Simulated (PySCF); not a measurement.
**B2SiH5Br (SMILES BB[SiH2]Br): TPSSh/cc-pVDZ**

Aim: the vertical ionisation energy of B2SiH5Br at TPSSh/cc-pVDZ, from 2 runs. The job is set up through a Python script.

Program for the calculation: PySCF 2.14.0.

### 1 The structure to begin with

B2SiH5Br: 9 atoms, total charge 0, spin state singlet. As SMILES, `BB[SiH2]Br`. The coordinates come from a GFN2-xTB relaxation. This is one conformer, not always the lowest.

Bond lengths: B1–B2 1.595 Å, B2–Si3 1.960 Å, Si3–Br4 2.251 Å, B1–H5 1.176 Å, B1–H6 1.174 Å, B2–H7 1.174 Å, Si3–H8 1.468 Å, Si3–H9 1.467 Å. Some angles: B1–B2–Si3 117.9°, B2–Si3–Br4 107.1°, B1–B2–H7 127.1°, Si3–B2–H7 115.0°, B2–B1–H5 122.1°, B2–B1–H6 123.7°, B2–Si3–H8 117.7°, B2–Si3–H9 120.6°, Br4–Si3–H8 102.1°, Br4–Si3–H9 100.8°.

### 2 The energy at TPSSh/cc-pVDZ

File run.py:

```python
from pyscf import gto, dft

system = gto.M(
    atom='''
B     -0.312820     1.523660    -0.872530
B      0.327060     0.064470    -0.798740
Si     0.262580    -0.880600     0.917150
Br    -1.150610    -2.614050     0.664300
H      0.305380     2.490320    -0.615520
H     -1.446390     1.727010    -1.101190
H      0.834270    -0.530850    -1.674530
H      1.487310    -1.546500     1.376890
H     -0.306790    -0.233460     2.104180
''',
    spin=0,
    basis='cc-pvdz',
    max_memory=1860,
    verbose=4,
    charge=0,
)

ks = dft.RKS(system, xc='tpssh')
ks.grids.level = 6
ks.conv_tol = 1e-10
ks.kernel()
if not ks.converged:
    ks = ks.newton().run(ks.mo_coeff, ks.mo_occ)

e_final = ks.e_tot
print('Final energy', e_final)
```

Started as:

```console
$ OMP_NUM_THREADS=1 python run.py
```

Log:

```text
PySCF version 2.14.0

[INPUT] num. atoms = 9
[INPUT] num. electrons = 64
[INPUT] charge = 0
[INPUT] spin (= nelec alpha-beta = 2S) = 0
[INPUT] symmetry False subgroup None
[INPUT] Mole.unit = angstrom
[INPUT] Symbol           X                Y                Z      unit          X                Y                Z       unit  Magmom
[INPUT]  1 B     -0.312820000000   1.523660000000  -0.872530000000 AA   -0.591144126286   2.879300106955  -1.648842735467 Bohr   0.0
[INPUT]  2 B      0.327060000000   0.064470000000  -0.798740000000 AA    0.618053826300   0.121830643251  -1.509399844735 Bohr   0.0
[INPUT]  3 Si     0.262580000000  -0.880600000000   0.917150000000 AA    0.496204285788  -1.664092825292   1.733162315145 Bohr   0.0
[INPUT]  4 Br    -1.150610000000  -2.614050000000   0.664300000000 AA   -2.174337776186  -4.939838575919   1.255345064549 Bohr   0.0
[INPUT]  5 H      0.305380000000   2.490320000000  -0.615520000000 AA    0.577084563920   4.706022762527  -1.163164224192 Bohr   0.0
[INPUT]  6 H     -1.446390000000   1.727010000000  -1.101190000000 AA   -2.733280969310   3.263575914385  -2.080947511110 Bohr   0.0
[INPUT]  7 H      0.834270000000  -0.530850000000  -1.674530000000 AA    1.576541813941  -1.003161113225  -3.164403087368 Bohr   0.0
[INPUT]  8 H      1.487310000000  -1.546500000000   1.376890000000 AA    2.810608562327  -2.922461451640   2.601945003652 Bohr   0.0
[INPUT]  9 H     -0.306790000000  -0.233460000000   2.104180000000 AA   -0.579749077755  -0.441175461041   3.976323916787 Bohr   0.0

nuclear repulsion = 259.104093197892
number of shells = 36
number of NR pGTOs = 205
number of NR cGTOs = 98
basis = cc-pvdz
ecp = {}

******** <class 'pyscf.dft.rks.RKS'> ********
method = RKS
initial guess = minao
damping factor = 0
level_shift factor = 0
DIIS = <class 'pyscf.scf.diis.CDIIS'>
diis_start_cycle = 1
diis_space = 8
diis_damp = 0
SCF conv_tol = 1e-10
SCF conv_tol_grad = None
SCF max_cycles = 50
direct_scf = True
direct_scf_tol = 1e-13
XC library pyscf.dft.libxc version 7.0.0
    S. Lehtola, C. Steigemann, M. J.T. Oliveira, and M. A.L. Marques.,  SoftwareX 7, 1–5 (2018)
XC functionals = tpssh
radial grids:
    Treutler-Ahlrichs [JCP 102, 346 (1995); DOI:10.1063/1.469408] (M4) radial grids

becke partition: Becke, JCP 88, 2547 (1988); DOI:10.1063/1.454033
pruning grids: <function nwchem_prune>
grids dens level: 6
symmetrized grids: False
atomic radii adjust function: <function treutler_atomic_radii_adjust>
small_rho_cutoff = 0
Set gradient conv threshold to 1e-05
Initial guess from minao.
tot grids = 425064
init E= -2915.25854198897
  HOMO = -0.308107583766114  LUMO = -0.16826594047753  gap/eV = 3.80528
cycle= 1 E= -2916.23245087258  delta_E= -0.974  |g|= 0.222  |ddm|= 2.55
  HOMO = -0.248360119077944  LUMO = -0.104879384656538  gap/eV = 3.90431
cycle= 2 E= -2916.23179836776  delta_E= 0.000653  |g|= 0.231  |ddm|= 0.544
  HOMO = -0.264487089591889  LUMO = -0.107132446262388  gap/eV = 4.28184
cycle= 3 E= -2916.25091669258  delta_E= -0.0191  |g|= 0.0392  |ddm|= 0.308
  HOMO = -0.267542271823695  LUMO = -0.114891857517204  gap/eV = 4.15383
cycle= 4 E= -2916.25141671468  delta_E= -0.0005  |g|= 0.0145  |ddm|= 0.0656
  HOMO = -0.267446898369715  LUMO = -0.112423792909901  gap/eV = 4.21839
cycle= 5 E= -2916.25149949194  delta_E= -8.28e-05  |g|= 0.00271  |ddm|= 0.0212
  HOMO = -0.267301673060228  LUMO = -0.11265788294751  gap/eV = 4.20807
cycle= 6 E= -2916.25150237356  delta_E= -2.88e-06  |g|= 0.000653  |ddm|= 0.00419
  HOMO = -0.267310418083779  LUMO = -0.112607108342093  gap/eV = 4.20969
cycle= 7 E= -2916.25150251102  delta_E= -1.37e-07  |g|= 9.2e-05  |ddm|= 0.000765
  HOMO = -0.267305396683764  LUMO = -0.112610795068322  gap/eV = 4.20945
cycle= 8 E= -2916.25150251418  delta_E= -3.16e-09  |g|= 1.88e-05  |ddm|= 0.000128
  HOMO = -0.267305232583604  LUMO = -0.112610343786551  gap/eV = 4.20946
cycle= 9 E= -2916.25150251432  delta_E= -1.38e-10  |g|= 6.05e-06  |ddm|= 3.06e-05
  HOMO = -0.26730591016242  LUMO = -0.112611005312717  gap/eV = 4.20946
cycle= 10 E= -2916.25150251434  delta_E= -1.96e-11  |g|= 1.11e-06  |ddm|= 9.45e-06
  HOMO = -0.267305672535187  LUMO = -0.112610800503706  gap/eV = 4.20946
Extra cycle  E= -2916.25150251433  delta_E= 1.09e-11  |g|= 9.67e-07  |ddm|= 2.76e-06
converged SCF energy = -2916.25150251433
Final energy -2916.251502514331
```

It took 76 s on 1 thread of Arm Neoverse V1, shared host; peak memory 0.53 GiB.

### 3 The doublet cation, same level

File job.py:

```python
from pyscf import gto, dft

system = gto.M(
    atom='''
B     -0.591144     2.879300    -1.648843
B      0.618054     0.121831    -1.509400
Si     0.496204    -1.664093     1.733162
Br    -2.174338    -4.939839     1.255345
H      0.577085     4.706023    -1.163164
H     -2.733281     3.263576    -2.080948
H      1.576542    -1.003161    -3.164403
H      2.810609    -2.922461     2.601945
H     -0.579749    -0.441175     3.976324
''',
    charge=1,
    basis='cc-pvdz',
    verbose=3,
    unit='bohr',
    max_memory=1860,
    spin=1,
)

ks = dft.UKS(system, xc='tpssh')
ks.grids.level = 6
ks.conv_tol = 1e-10
ks.kernel()
if not ks.converged:
    ks = ks.newton().run(ks.mo_coeff, ks.mo_occ)

energy = ks.e_tot
print('Final energy', energy)
```

Started as:

```console
$ OMP_NUM_THREADS=1 python job.py
```

Log:

```text
WARN: HOMO -0.308107590003551 >= LUMO -0.30810759000355

converged SCF energy = -2915.89285884008  <S^2> = 0.75621124  2S+1 = 2.0062016
Final energy -2915.8928588400813
```

Run time: 3.4 min. Hardware: 1 thread of Arm Neoverse V1, shared host; peak memory 0.56 GiB.

### 4 What came out

Level: TPSSh/cc-pVDZ.

| quantity | value |
| --- | --- |
| singlet B2SiH5Br: total energy | -2916.25150 Eh |
| singlet B2SiH5Br: dipole moment | 2.02 D |
| singlet B2SiH5Br: HOMO energy | -7.27 eV |
| singlet B2SiH5Br: LUMO energy | -3.06 eV |
| singlet B2SiH5Br: HOMO–LUMO gap | 4.21 eV |
| doublet cation: total energy | -2915.89286 Eh |
| doublet cation: HOMO energy (highest over α and β) | -13.21 eV |
| doublet cation: LUMO energy (lowest over α and β) | -12.20 eV |
| doublet cation: ⟨S²⟩ | 0.756 |
| vertical ionisation energy (to the doublet cation) | 9.759 eV |

**Reading.** The vertical ionisation energy comes to 9.76 eV (225 kcal/mol). The negative HOMO energy of the first species, 7.27 eV, lies 2.49 eV below that difference. Mulliken charges (singlet B2SiH5Br) run from -0.23 on Br4 to +0.30 on Si3.
